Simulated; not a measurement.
**C4H9F2In: a short trajectory**

Aim: follow C4H9F2In for 20 steps with a Langevin thermostat (300 K) and see how far bonds stretch and how energy moves between motion and potential.

Program: an electronic-structure code, Gaussian basis. Level of theory: revPBE/def2-SVP. These are calculated values, not measurements.

1 further run of the same task is left out (it didn't finish). Runs told in other sessions of the task aren't counted.

### 1 Structure used throughout

An earlier PBE0-D4 in a triple-zeta def2 set relaxation fixed the geometry. In takes the def2 core potential; no spin-orbit term is included.

16 atoms, charge 0, spin multiplicity 1.

Atoms are counted from 1 here; the program's logs count them from 0.

Bond lengths: C1–C2 1.522 Å, C1–H8 1.099 Å, C1–H9 1.092 Å, C1–H10 1.093 Å, C2–C3 1.521 Å, C2–C4 1.523 Å, C2–In5 2.176 Å, C3–H11 1.092 Å, C3–H12 1.099 Å, C3–H13 1.092 Å, C4–H14 1.093 Å, C4–H15 1.099 Å, C4–H16 1.093 Å, In5–F6 1.952 Å, In5–F7 1.950 Å. Angles: C2–C1–H8 108.9°, C2–C1–H9 112.5°, C2–C1–H10 112.5°, H8–C1–H9 107.4°, H8–C1–H10 107.1°, H9–C1–H10 108.3°, C1–C2–C3 110.8°, C1–C2–C4 110.3°, C1–C2–In5 108.0°, C3–C2–C4 110.8°, C3–C2–In5 109.1°, C4–C2–In5 107.8°, C2–C3–H11 112.5°, C2–C3–H12 109.0°, C2–C3–H13 112.4°, H11–C3–H12 107.4°, H11–C3–H13 107.9°, H12–C3–H13 107.4° and more.

### 2 Dynamics

Input file in.yaml:

```yaml
crystal:
  periodic: [false, false, false]
  atoms:
    - {symbol: C, position_ang: [0.480460, 0.592198, 1.356743]}
    - {symbol: C, position_ang: [0.024632, -0.085499, 0.072083]}
    - {symbol: C, position_ang: [1.077761, -1.062559, -0.426205]}
    - {symbol: C, position_ang: [-1.306537, -0.791491, 0.290768]}
    - {symbol: In, position_ang: [-0.280165, 1.458641, -1.429784]}
    - {symbol: F, position_ang: [-1.471796, 2.995237, -1.254377]}
    - {symbol: F, position_ang: [0.550372, 1.603501, -3.188578]}
    - {symbol: H, position_ang: [0.611780, -0.172491, 2.134485]}
    - {symbol: H, position_ang: [-0.249666, 1.314378, 1.729359]}
    - {symbol: H, position_ang: [1.440266, 1.102387, 1.242405]}
    - {symbol: H, position_ang: [0.781381, -1.558376, -1.353201]}
    - {symbol: H, position_ang: [1.227409, -1.843498, 0.331751]}
    - {symbol: H, position_ang: [2.044177, -0.582802, -0.596569]}
    - {symbol: H, position_ang: [-1.663545, -1.299318, -0.608868]}
    - {symbol: H, position_ang: [-1.177772, -1.559726, 1.065459]}
    - {symbol: H, position_ang: [-2.088757, -0.110582, 0.634539]}
basis:
  gaussian: {orbitals: def2-SVP}
hamiltonian: {xc: {name: revPBE}}
md: {timestep: 1 fs, n_steps: 20, ensemble: nvt_langevin, temperature: 300, initial_velocities: maxwell_boltzmann, friction: 0.01, seed: 808}
```

Run with:

```
$ dft run in.yaml --threads 4 --pin off --events-out ev --progress --plain --max-ram 11315MiB
```

Log:

```text
Functional definition: revPBE
  name "revPBE"
  cite "Zhang & Yang, Phys. Rev. Lett. 80, 890 (1998) doi:10.1103/PhysRevLett.80.890"
  cite "Perdew, Burke & Ernzerhof, Phys. Rev. Lett. 77, 3865 (1996) doi:10.1103/PhysRevLett.77.3865"
  parameter kappa = 1.245
  parameter beta = 0.06672455060314922
  exchange = pbe_x(kappa = kappa, mu = beta*pi^2/3)
  correlation = pbe_c(beta = beta)
1766 factors; their error is unknown
mean field evaluation 1: about -14874.8278 eV, gradient 9.2e1 eV
mean field evaluation 2: about -14811.0008 eV, gradient 1.9e2 eV
mean field evaluation 4: about -14893.9058 eV, gradient 2.0e1 eV
mean field evaluation 8: about -14894.6947 eV, gradient 3.3e-1 eV
mean field evaluation 16: about -14894.6231 eV, gradient 1.0e-3 eV
mean field -14894.62310688 eV, -547.3673032398 hartree, gradient 2.0e-5 eV, S^2 0.000000; 0 other end points of the search recorded, 0 dependent functions left out
the calculation of the forces begins
reference -14894.62317515 eV, -547.3673057485 hartree; 36, 36 occupied and 119, 119 virtual orbitals, 1766 factors
md step     0: t =     0.00 fs  T =   281.2 K  F+E_penalty+E_count = -14894.62310688 eV  E_kin = 0.581670 eV  (32 SCF iters)
these checks for a lower state are left out or cut short: starts, cluster_reference, orbital_swaps, neighbouring_geometries, increment
1766 factors; their error is unknown
mean field -14894.60525669 eV, -547.3666472573 hartree, gradient 9.1e-6 eV, S^2 0.000000; 0 other end points of the search recorded, 0 dependent functions left out
the calculation of the forces begins
reference -14894.60532489 eV, -547.3666497638 hartree; 36, 36 occupied and 119, 119 virtual orbitals, 1766 factors
md step     1: t =     1.00 fs  T =   279.0 K  F+E_penalty+E_count = -14894.60525669 eV  E_kin = 0.576921 eV  (33 SCF iters)
these checks for a lower state are left out or cut short: starts, cluster_reference, orbital_swaps, neighbouring_geometries, increment
1766 factors; their error is unknown
mean field evaluation 32: about -14894.5269 eV, gradient 1.5e-4 eV
mean field -14894.52684920 eV, -547.3637658353 hartree, gradient 8.9e-6 eV, S^2 0.000000; 0 other end points of the search recorded, 0 dependent functions left out
the calculation of the forces begins
reference -14894.52691738 eV, -547.3637683407 hartree; 36, 36 occupied and 119, 119 virtual orbitals, 1766 factors
md step     2: t =     2.00 fs  T =   241.3 K  F+E_penalty+E_count = -14894.52684920 eV  E_kin = 0.499105 eV  (33 SCF iters)
these checks for a lower state are left out or cut short: starts, cluster_reference, orbital_swaps, neighbouring_geometries, increment
1766 factors; their error is unknown
mean field -14894.45823661 eV, -547.3612443690 hartree, gradient 8.9e-6 eV, S^2 0.000000; 0 other end points of the search recorded, 0 dependent functions left out
the calculation of the forces begins
reference -14894.45830482 eV, -547.3612468756 hartree; 36, 36 occupied and 119, 119 virtual orbitals, 1766 factors
md step     3: t =     3.00 fs  T =   215.6 K  F+E_penalty+E_count = -14894.45823661 eV  E_kin = 0.445794 eV  (34 SCF iters)
these checks for a lower state are left out or cut short: starts, cluster_reference, orbital_swaps, neighbouring_geometries, increment
1766 factors; their error is unknown
mean field -14894.42566524 eV, -547.3600473931 hartree, gradient 9.0e-6 eV, S^2 0.000000; 0 other end points of the search recorded, 0 dependent functions left out
the calculation of the forces begins
reference -14894.42573354 eV, -547.3600499032 hartree; 36, 36 occupied and 119, 119 virtual orbitals, 1766 factors
md step     4: t =     4.00 fs  T =   182.6 K  F+E_penalty+E_count = -14894.42566524 eV  E_kin = 0.377725 eV  (34 SCF iters)
these checks for a lower state are left out or cut short: starts, cluster_reference, orbital_swaps, neighbouring_geometries, increment
1766 factors; their error is unknown
mean field -14894.42798034 eV, -547.3601324716 hartree, gradient 9.1e-6 eV, S^2 0.000000; 0 other end points of the search recorded, 0 dependent functions left out
the calculation of the forces begins
reference -14894.42804878 eV, -547.3601349868 hartree; 36, 36 occupied and 119, 119 virtual orbitals, 1766 factors
md step     5: t =     5.00 fs  T =   182.7 K  F+E_penalty+E_count = -14894.42798034 eV  E_kin = 0.377888 eV  (33 SCF iters)
these checks for a lower state are left out or cut short: starts, cluster_reference, orbital_swaps, neighbouring_geometries, increment
1766 factors; their error is unknown
mean field -14894.44138531 eV, -547.3606250952 hartree, gradient 9.4e-6 eV, S^2 0.000000; 0 other end points of the search recorded, 0 dependent functions left out
the calculation of the forces begins
reference -14894.44145392 eV, -547.3606276164 hartree; 36, 36 occupied and 119, 119 virtual orbitals, 1766 factors
md step     6: t =     6.00 fs  T =   202.4 K  F+E_penalty+E_count = -14894.44138531 eV  E_kin = 0.418609 eV  (33 SCF iters)
these checks for a lower state are left out or cut short: starts, cluster_reference, orbital_swaps, neighbouring_geometries, increment
1766 factors; their error is unknown
mean field evaluation 64: about -14894.5065 eV, gradient 1.8e0 eV
mean field -14894.44249249 eV, -547.3606657832 hartree, gradient 9.5e-6 eV, S^2 0.000000; 0 other end points of the search recorded, 0 dependent functions left out
the calculation of the forces begins
reference -14894.44256123 eV, -547.3606683095 hartree; 36, 36 occupied and 119, 119 virtual orbitals, 1766 factors
md step     7: t =     7.00 fs  T =   198.5 K  F+E_penalty+E_count = -14894.44249249 eV  E_kin = 0.410547 eV  (34 SCF iters)
these checks for a lower state are left out or cut short: starts, cluster_reference, orbital_swaps, neighbouring_geometries, increment
1766 factors; their error is unknown
mean field -14894.43052861 eV, -547.3602261190 hartree, gradient 9.8e-6 eV, S^2 0.000000; 0 other end points of the search recorded, 0 dependent functions left out
the calculation of the forces begins
reference -14894.43059744 eV, -547.3602286484 hartree; 36, 36 occupied and 119, 119 virtual orbitals, 1766 factors
md step     8: t =     8.00 fs  T =   181.8 K  F+E_penalty+E_count = -14894.43052861 eV  E_kin = 0.376079 eV  (33 SCF iters)
these checks for a lower state are left out or cut short: starts, cluster_reference, orbital_swaps, neighbouring_geometries, increment
1766 factors; their error is unknown
mean field -14894.44075220 eV, -547.3606018289 hartree, gradient 1.0e-5 eV, S^2 0.000000; 0 other end points of the search recorded, 0 dependent functions left out
the calculation of the forces begins
reference -14894.44082106 eV, -547.3606043593 hartree; 36, 36 occupied and 119, 119 virtual orbitals, 1766 factors
md step     9: t =     9.00 fs  T =   186.1 K  F+E_penalty+E_count = -14894.44075220 eV  E_kin = 0.384851 eV  (33 SCF iters)
these checks for a lower state are left out or cut short: starts, cluster_reference, orbital_swaps, neighbouring_geometries, increment
1766 factors; their error is unknown
mean field -14894.48541466 eV, -547.3622431439 hartree, gradient 1.0e-5 eV, S^2 0.000000; 0 other end points of the search recorded, 0 dependent functions left out
the calculation of the forces begins
reference -14894.48548350 eV, -547.3622456738 hartree; 36, 36 occupied and 119, 119 virtual orbitals, 1766 factors
md step    10: t =    10.00 fs  T =   199.6 K  F+E_penalty+E_count = -14894.48541466 eV  E_kin = 0.412783 eV  (33 SCF iters)
these checks for a lower state are left out or cut short: starts, cluster_reference, orbital_swaps, neighbouring_geometries, increment
1766 factors; their error is unknown
mean field evaluation 96: about -14894.5229 eV, gradient 1.9e-3 eV
mean field -14894.52292553 eV, -547.3636216428 hartree, gradient 1.0e-5 eV, S^2 0.000000; 0 other end points of the search recorded, 0 dependent functions left out
the calculation of the forces begins
reference -14894.52299431 eV, -547.3636241707 hartree; 36, 36 occupied and 119, 119 virtual orbitals, 1766 factors
md step    11: t =    11.00 fs  T =   209.7 K  F+E_penalty+E_count = -14894.52292553 eV  E_kin = 0.433612 eV  (33 SCF iters)
these checks for a lower state are left out or cut short: starts, cluster_reference, orbital_swaps, neighbouring_geometries, increment
1766 factors; their error is unknown
mean field -14894.51770792 eV, -547.3634298995 hartree, gradient 1.1e-5 eV, S^2 0.000000; 0 other end points of the search recorded, 0 dependent functions left out
the calculation of the forces begins
reference -14894.51777663 eV, -547.3634324245 hartree; 36, 36 occupied and 119, 119 virtual orbitals, 1766 factors
md step    12: t =    12.00 fs  T =   198.2 K  F+E_penalty+E_count = -14894.51770792 eV  E_kin = 0.409999 eV  (32 SCF iters)
these checks for a lower state are left out or cut short: starts, cluster_reference, orbital_swaps, neighbouring_geometries, increment
1766 factors; their error is unknown
mean field -14894.49265886 eV, -547.3625093632 hartree, gradient 1.1e-5 eV, S^2 0.000000; 0 other end points of the search recorded, 0 dependent functions left out
the calculation of the forces begins
reference -14894.49272752 eV, -547.3625118864 hartree; 36, 36 occupied and 119, 119 virtual orbitals, 1766 factors
md step    13: t =    13.00 fs  T =   189.5 K  F+E_penalty+E_count = -14894.49265886 eV  E_kin = 0.391857 eV  (34 SCF iters)
these checks for a lower state are left out or cut short: starts, cluster_reference, orbital_swaps, neighbouring_geometries, increment
1766 factors; their error is unknown
mean field -14894.47800344 eV, -547.3619707867 hartree, gradient 1.1e-5 eV, S^2 0.000000; 0 other end points of the search recorded, 0 dependent functions left out
the calculation of the forces begins
reference -14894.47807211 eV, -547.3619733102 hartree; 36, 36 occupied and 119, 119 virtual orbitals, 1766 factors
md step    14: t =    14.00 fs  T =   197.6 K  F+E_penalty+E_count = -14894.47800344 eV  E_kin = 0.408628 eV  (34 SCF iters)
these checks for a lower state are left out or cut short: starts, cluster_reference, orbital_swaps, neighbouring_geometries, increment
1766 factors; their error is unknown
mean field -14894.47432769 eV, -547.3618357054 hartree, gradient 1.1e-5 eV, S^2 0.000000; 0 other end points of the search recorded, 0 dependent functions left out
the calculation of the forces begins
reference -14894.47439643 eV, -547.3618382313 hartree; 36, 36 occupied and 119, 119 virtual orbitals, 1766 factors
md step    15: t =    15.00 fs  T =   199.4 K  F+E_penalty+E_count = -14894.47432769 eV  E_kin = 0.412388 eV  (34 SCF iters)
these checks for a lower state are left out or cut short: starts, cluster_reference, orbital_swaps, neighbouring_geometries, increment
1766 factors; their error is unknown
mean field evaluation 128: about -14894.5477 eV, gradient 6.5e-3 eV
mean field -14894.46911884 eV, -547.3616442836 hartree, gradient 1.1e-5 eV, S^2 0.000000; 0 other end points of the search recorded, 0 dependent functions left out
the calculation of the forces begins
reference -14894.46918767 eV, -547.3616468130 hartree; 36, 36 occupied and 119, 119 virtual orbitals, 1766 factors
md step    16: t =    16.00 fs  T =   219.1 K  F+E_penalty+E_count = -14894.46911884 eV  E_kin = 0.453140 eV  (34 SCF iters)
these checks for a lower state are left out or cut short: starts, cluster_reference, orbital_swaps, neighbouring_geometries, increment
1766 factors; their error is unknown
mean field -14894.45908644 eV, -547.3612755998 hartree, gradient 1.1e-5 eV, S^2 0.000000; 0 other end points of the search recorded, 0 dependent functions left out
the calculation of the forces begins
reference -14894.45915538 eV, -547.3612781331 hartree; 36, 36 occupied and 119, 119 virtual orbitals, 1766 factors
md step    17: t =    17.00 fs  T =   218.4 K  F+E_penalty+E_count = -14894.45908644 eV  E_kin = 0.451625 eV  (34 SCF iters)
these checks for a lower state are left out or cut short: starts, cluster_reference, orbital_swaps, neighbouring_geometries, increment
1766 factors; their error is unknown
mean field -14894.44829343 eV, -547.3608789637 hartree, gradient 1.1e-5 eV, S^2 0.000000; 0 other end points of the search recorded, 0 dependent functions left out
the calculation of the forces begins
reference -14894.44836245 eV, -547.3608815005 hartree; 36, 36 occupied and 119, 119 virtual orbitals, 1766 factors
md step    18: t =    18.00 fs  T =   214.5 K  F+E_penalty+E_count = -14894.44829343 eV  E_kin = 0.443599 eV  (34 SCF iters)
these checks for a lower state are left out or cut short: starts, cluster_reference, orbital_swaps, neighbouring_geometries, increment
1766 factors; their error is unknown
mean field -14894.43865640 eV, -547.3605248095 hartree, gradient 1.1e-5 eV, S^2 0.000000; 0 other end points of the search recorded, 0 dependent functions left out
the calculation of the forces begins
reference -14894.43872548 eV, -547.3605273481 hartree; 36, 36 occupied and 119, 119 virtual orbitals, 1766 factors
1766 factors; their error is unknown
mean field evaluation 160: about -14893.7470 eV, gradient 1.9e1 eV
mean field -14894.43865640 eV, -547.3605248095 hartree, gradient 1.9e-5 eV, S^2 0.000000; 1 other end points of the search recorded, 0 dependent functions left out
the calculation of the forces begins
reference -14894.43872548 eV, -547.3605273481 hartree; 36, 36 occupied and 119, 119 virtual orbitals, 1766 factors
md step    19: t =    19.00 fs  T =   202.4 K  F+E_penalty+E_count = -14894.43865640 eV  E_kin = 0.418563 eV  (33 SCF iters)
these checks for a lower state are left out or cut short: starts, cluster_reference, orbital_swaps, neighbouring_geometries, increment
1766 factors; their error is unknown
mean field -14894.44459747 eV, -547.3607431397 hartree, gradient 1.1e-5 eV, S^2 0.000000; 0 other end points of the search recorded, 0 dependent functions left out
the calculation of the forces begins
reference -14894.44466654 eV, -547.3607456782 hartree; 36, 36 occupied and 119, 119 virtual orbitals, 1766 factors
1766 factors; their error is unknown
mean field evaluation 192: about -14894.5120 eV, gradient 1.6e0 eV
mean field -14894.44459747 eV, -547.3607431397 hartree, gradient 1.9e-5 eV, S^2 0.000000; 1 other end points of the search recorded, 0 dependent functions left out
the calculation of the forces begins
reference -14894.44466654 eV, -547.3607456782 hartree; 36, 36 occupied and 119, 119 virtual orbitals, 1766 factors
md step    20: t =    20.00 fs  T =   212.2 K  F+E_penalty+E_count = -14894.44459747 eV  E_kin = 0.438867 eV  (34 SCF iters)
Total energy: -14894.44466654 eV, -547.3607456782 hartree
Atom 0 at     0.520232     0.569846     1.349859 Å, force     0.439555     0.316165    -0.754834 eV/Å
Atom 1 at     0.008027    -0.082019     0.051101 Å, force     0.110489    -1.285880     0.361117 eV/Å
Atom 2 at     1.189971    -0.929570    -0.534027 Å, force    -0.556949    -0.655775     1.021334 eV/Å
Atom 3 at    -1.304515    -0.887452     0.364682 Å, force     1.038911    -1.278011    -1.360393 eV/Å
Atom 4 at    -0.300965     1.450289    -1.411521 Å, force    -0.248933     0.666409    -0.930895 eV/Å
Atom 5 at    -1.440744     3.069932    -1.175929 Å, force    -0.010084     0.065420    -0.034335 eV/Å
Atom 6 at     0.518293     1.518749    -3.256513 Å, force    -0.175965    -0.008804     0.422024 eV/Å
Atom 7 at     0.767724    -0.232459     2.049991 Å, force     0.280397    -0.427552     0.484042 eV/Å
Atom 8 at    -0.266729     1.159717     1.812776 Å, force    -0.327041     0.638931     0.370809 eV/Å
Atom 9 at     1.449421     1.187311     1.176029 Å, force    -0.554114    -0.241400     0.238122 eV/Å
Atom 10 at     1.022777    -1.404419    -1.512005 Å, force    -0.345977    -0.151211    -0.215712 eV/Å
Atom 11 at     1.439999    -1.760179     0.222270 Å, force    -0.001129     0.766288    -0.735850 eV/Å
Atom 12 at     2.046742    -0.256967    -0.674198 Å, force     0.504584    -0.033888     0.129636 eV/Å
Atom 13 at    -1.843475    -1.369064    -0.504642 Å, force     0.431883     0.611666     0.127335 eV/Å
Atom 14 at    -1.065428    -1.778761     0.981961 Å, force     0.344806    -0.031731     0.245246 eV/Å
Atom 15 at    -2.026064    -0.347604     0.935989 Å, force    -0.930435     1.049373     0.632355 eV/Å
Dipole moment:     0.152170    -0.774401     0.740980 e Å
```

It took 41 s on 4 threads of AMD EPYC 7R43, shared host; peak memory 0.71 GiB.

### 3 Frames and traces

Step by step, with energies from the first frame:

| time (fs) | T (K) | potential (meV) | C4–H16 (Å) |
| --- | --- | --- | --- |
| 0.0 | 281 | 0.0 | 1.093 |
| 1.0 | 279 | 17.9 | 1.136 |
| 2.0 | 241 | 96.3 | 1.170 |
| 3.0 | 216 | 164.9 | 1.189 |
| 4.0 | 183 | 197.4 | 1.188 |
| 5.0 | 183 | 195.1 | 1.169 |
| 6.0 | 202 | 181.7 | 1.138 |
| 7.0 | 199 | 180.6 | 1.103 |
| 8.0 | 182 | 192.6 | 1.072 |
| 9.0 | 186 | 182.4 | 1.058 |
| 10.0 | 200 | 137.7 | 1.065 |
| 11.0 | 210 | 100.2 | 1.089 |
| 12.0 | 198 | 105.4 | 1.120 |
| 13.0 | 189 | 130.4 | 1.146 |
| 14.0 | 198 | 145.1 | 1.164 |
| 15.0 | 199 | 148.8 | 1.169 |
| 16.0 | 219 | 154.0 | 1.161 |
| 17.0 | 218 | 164.0 | 1.140 |
| 18.0 | 214 | 174.8 | 1.112 |
| 19.0 | 202 | 184.5 | 1.085 |
| 20.0 | 212 | 178.5 | 1.067 |

Positions (Å) and forces (eV/Å) at 20.0 fs:

```xyz
16

C     0.520    0.570    1.350    0.440    0.316   -0.755
C     0.008   -0.082    0.051    0.110   -1.286    0.361
C     1.190   -0.930   -0.534   -0.557   -0.656    1.021
C    -1.305   -0.887    0.365    1.039   -1.278   -1.360
In   -0.301    1.450   -1.412   -0.249    0.666   -0.931
F    -1.441    3.070   -1.176   -0.010    0.065   -0.034
F     0.518    1.519   -3.257   -0.176   -0.009    0.422
H     0.768   -0.232    2.050    0.280   -0.428    0.484
H    -0.267    1.160    1.813   -0.327    0.639    0.371
H     1.449    1.187    1.176   -0.554   -0.241    0.238
H     1.023   -1.404   -1.512   -0.346   -0.151   -0.216
H     1.440   -1.760    0.222   -0.001    0.766   -0.736
H     2.047   -0.257   -0.674    0.505   -0.034    0.130
H    -1.843   -1.369   -0.505    0.432    0.612    0.127
H    -1.065   -1.779    0.982    0.345   -0.032    0.245
H    -2.026   -0.348    0.936   -0.930    1.049    0.632
```

### 4 Summary of results

| quantity | value |
| --- | --- |
| length | 20 steps of 1.0 fs |
| temperature, first and last frame | 281, 212 K |
| temperature, second half | mean 205 K, from 189 to 219 K |
| swing of the potential | 197 meV |
| range of C4–H16 | 1.058 to 1.189 Å |

From 281 K at the start the temperature swings between 182 and 281 K: with 16 atoms it has no steady value yet; energy flows between kinetic and potential parts, and any thermostat adds or takes heat. C4–H16 swings most, by 0.13 Å; no bond breaks. A run of 20 fs gives no averages.
